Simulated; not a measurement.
# Lu3AlHg: what a guessed cell relaxes into

Where does this trial cell of Lu3AlHg go when cell and atoms are let free?

Program: an electronic-structure code. Level of theory: DFT PBE, scalar-relativistic, plane waves, PAW. These are calculated values, not measurements.

2 further runs of the same task are left out: 1 that didn't finish, 1 set aside as unsound or not needed.

## 1. The structure to begin with

The structure is cubic, space group Pm-3m (No. 221). Conventional cell: a = 4.599 Å, b = 4.599 Å, c = 4.599 Å, α = 90.00°, β = 90.00°, γ = 90.00°. Around Lu (site symmetry 4/mmm) lie 2 Al at 2.30 Å. Around Al (site symmetry m-3m) lie 6 Lu at 2.30 Å. Hg (site symmetry m-3m) has 12 Lu at 3.25 Å as nearest neighbours.

Structure file:

```
Lu Al Hg
1.0
     4.59877    0.00000    0.00000
     0.00000    4.59877    0.00000
     0.00000    0.00000    4.59877
Lu Al Hg
3 1 1
Direct
  0.50000 0.50000 0.00000
  0.50000 0.00000 0.50000
  0.00000 0.50000 0.50000
  0.50000 0.50000 0.50000
  0.00000 0.00000 0.00000
```

The cell is invented: species swapped into a database cell of InNi3N (Pm-3m, No. 221), with Hg on the In sites, Lu on the Ni sites and Al on the N sites. Its size is a rough estimate.

## 2. Probe: one point on a coarse mesh

File input.yaml:

```yaml
crystal:
  lattice:
    - [4.59876742, 0.0, 0.0]
    - [0.0, 4.59876742, 0.0]
    - [0.0, 0.0, 4.59876742]
  atoms:
    - { symbol: Lu, position: [0.5, 0.5, 0.0] }
    - { symbol: Lu, position: [0.5, 0.0, 0.5] }
    - { symbol: Lu, position: [0.0, 0.5, 0.5] }
    - { symbol: Al, position: [0.5, 0.5, 0.5] }
    - { symbol: Hg, position: [0.0, 0.0, 0.0] }
basis:
  ecutwfc: 420
kpoints:
  mp_grid: { grid: [4, 4, 4] }
hamiltonian:
  xc: pbe
scf:
  occupations: { method: gaussian, width: 0.1 }
  lower_state_search: "off"
output:
  forces: true
  stress: true
  eigenvalues: true
```

On the command line:

```console
$ dft run input.yaml --threads 1 --pin off --max-ram 2048MiB --backend cpu --events-out ev --progress --plain --runs-dir out
```

Standard output, shortened:

```text
Warning: RAYON_NUM_THREADS=1 ignored (pool sized by the plan → 1); use --threads N
[...]
Pseudopotentials: kind: paw
Pseudopotential: Lu, paw, valence charge 25, recommended cutoff 420 eV (normal), Lu.paw
Pseudopotential: Al, paw, valence charge 3, recommended cutoff 420 eV (normal), Al.paw
Pseudopotential: Hg, paw, valence charge 20, recommended cutoff 420 eV (normal), Hg.paw
Functional definition: PBE
[...]
Crystal: 5 atoms, lattice volume = 97.258 Å³
Basis set: ecut = 420 eV, 1935 PW (Γ), exchange–correlation on 64×64×64 points (8 copies of the dense FFT grid, shifted against one another)
Bands: 59, of which v1, the nominal top of the filled ones, is band 49 counted from 1 (48 counted from 0)
Symmetry: 48 space group operations
[...]
SCF converged after 9 iterations
Free energy (F): -58541.723583 eV
[...]
E sigma→0 (E₀):  -58541.711324 eV
Entropy (-TS):   -0.024517 eV (-4.903 meV/atom)
Fermi energy:    17.268347 eV
[...]
--- Forces (eV/Å), atoms counted from 1 ---
  atom   1  Lu     0.00000000    -0.00000000     0.00000000
  atom   2  Lu     0.00000000    -0.00000000     0.00000000
  atom   3  Lu     0.00000000    -0.00000000    -0.00000000
  atom   4  Al     0.00000000     0.00000000    -0.00000000
  atom   5  Hg    -0.00000000     0.00000000    -0.00000000
[...]
--- Stress (GPa, compression-positive) ---
       39.223654      -0.000000       0.000000
        0.000000      39.223654       0.000000
        0.000000       0.000000      39.223654
  P = ⅓ Tr σ = 39.2237 GPa (392.237 kbar)
--- Band table (eV; the first three rows and the last of 10) ---
[...]
```

Wall time 5.4 s (1 thread of Arm Neoverse V1, shared host); peak memory 0.38 GiB.

Read-out: pressure 39.2 GPa, largest force 0.00 eV/Å, gap on this mesh none (metal). A guess like this is first relaxed loosely on the coarse mesh.

(Part 1 of 3 ends here.)
